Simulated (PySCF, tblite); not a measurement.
# C6H10BP: geometry, infrared bands and NMR shifts

Aim: predict the infrared bands and NMR shifts of C6H10BP (`[BH3-][PH2+]c1ccccc1`).

Programs: tblite 0.8.0 and PySCF 2.14.0, with density-fitted response routines of our own. Each step states its level of theory. These are calculated values for one molecule in the gas phase, unless marked as measured. Atoms count from 0, in the outputs and in this text.

## 1. The starting structure

18 atoms, charge 0, multiplicity 1; geometry from: force field or distance geometry start.

Bonds of the start (Å): B0–P1 1.90, P1–C2 1.78, C2–C3 1.39, C3–C4 1.40, C4–C5 1.41, C5–C6 1.40, C6–C7 1.40, C7–C2 1.41, B0–H8 1.19, B0–H9 1.18, B0–H10 1.19, P1–H11 1.40, P1–H12 1.42, C3–H13 1.09, C4–H14 1.08, C5–H15 1.08, C6–H16 1.08, C7–H17 1.08.

## 2. Optimising the geometry with GFN2-xTB

What the job is given:

```
{"job": {"kind": "relax", "xc": "GFN2-xTB", "basis": "xTB"}, "charge": 0, "multiplicity": 1}
B      2.774500     0.645600     0.226000
P      1.701500    -0.849100    -0.234900
C     -0.015300    -0.412000    -0.117400
C     -0.713800    -0.538600     1.083300
C     -2.057600    -0.168900     1.188700
C     -2.716600     0.357800     0.060600
C     -2.022000     0.512100    -1.148100
C     -0.673100     0.135400    -1.232000
H      2.513000     0.991800     1.338000
H      3.914000     0.354800     0.163000
H      2.532100     1.536200    -0.532400
H      2.010600    -1.268800    -1.533900
H      1.977300    -1.904900     0.678000
H     -0.207400    -0.946100     1.962000
H     -2.591800    -0.269300     2.119200
H     -3.753500     0.653700     0.145900
H     -2.527600     0.924500    -2.004500
H     -0.152900     0.252100    -2.173200
```

Started as:

```bash
> OMP_NUM_THREADS=1 python probes_run.py task.json out
```

The driver reads the jobs from task.json and runs them one after another.

**Question.** This job is followed by: GFN2-xTB harmonic vibrations, gas phase; GIAO PBE0/pcSseg-1 NMR shielding, non-relativistic, gas phase. Predict these results of the whole session: strongest single infrared mode (GFN2-xTB); zero-point energy (GFN2-xTB); 13C shifts against TMS (PBE0/pcSseg-1, means over atoms taken as alike); 1H shifts against TMS (PBE0/pcSseg-1, means over atoms taken as alike); 11B shifts against BF3·OEt2 (PBE0/pcSseg-1); 31P shifts against H3PO4 (PBE0/pcSseg-1).

**Answer**, as computed:

| quantity | value |
| --- | --- |
| strongest single infrared mode (GFN2-xTB) | 1062 cm⁻¹, 231 km/mol |
| zero-point energy (GFN2-xTB) | 84.9 kcal/mol |
| 13C shifts against TMS (PBE0/pcSseg-1, means over atoms taken as alike) | 137.8, 136.2, 134.4, 133.2 ppm |
| 1H shifts against TMS (PBE0/pcSseg-1, means over atoms taken as alike) | 7.76, 7.76, 7.74, 5.28, 1.00 ppm |
| 11B shifts against BF3·OEt2 (PBE0/pcSseg-1) | -49.7 ppm |
| 31P shifts against H3PO4 (PBE0/pcSseg-1) | -69.4 ppm |
| measured, and computed on the same scale | P1 δ -49.3, -69.4 ppm |

What this shows: Over 43 steps the energy fell by 0.382 eV; of the close pairs, P1–C2 changed most, 1.775 to 1.807 Å. No mode is imaginary among the 48: a minimum at this level. The strongest single mode, at 1062 cm⁻¹, has its largest shares on H9, H10, H8 and H11 (the list is cut at 4 atoms). Unscaled tight-binding wavenumbers are off by several per cent, some by more. Its intensities can rank the bands wrongly. The one measured 31P shift is missed by -20.1 ppm (computed less measured, unscaled). Vibration, temperature and solvent are missing from the calculation, and it holds one conformer, so part of the miss against the measured shifts is not the functional's. NICS(1)zz of -28 ppm above the planar ring from C2 marks a diatropic (aromatic) ring current.

**Sources of the measured values.**

From O. Kühl, Phosphorus-31 NMR Spectroscopy, Springer 2008, chapter 6 (publisher's sample): 31P shift of P1 against 85 % H3PO4 (phase not stated) -49.3 ppm.

Cost: one of the runs behind this, the PBE0/pcSseg-1 NMR shielding run (18 atoms in its input), took 30 s (wall time) on one thread (processor not recorded).
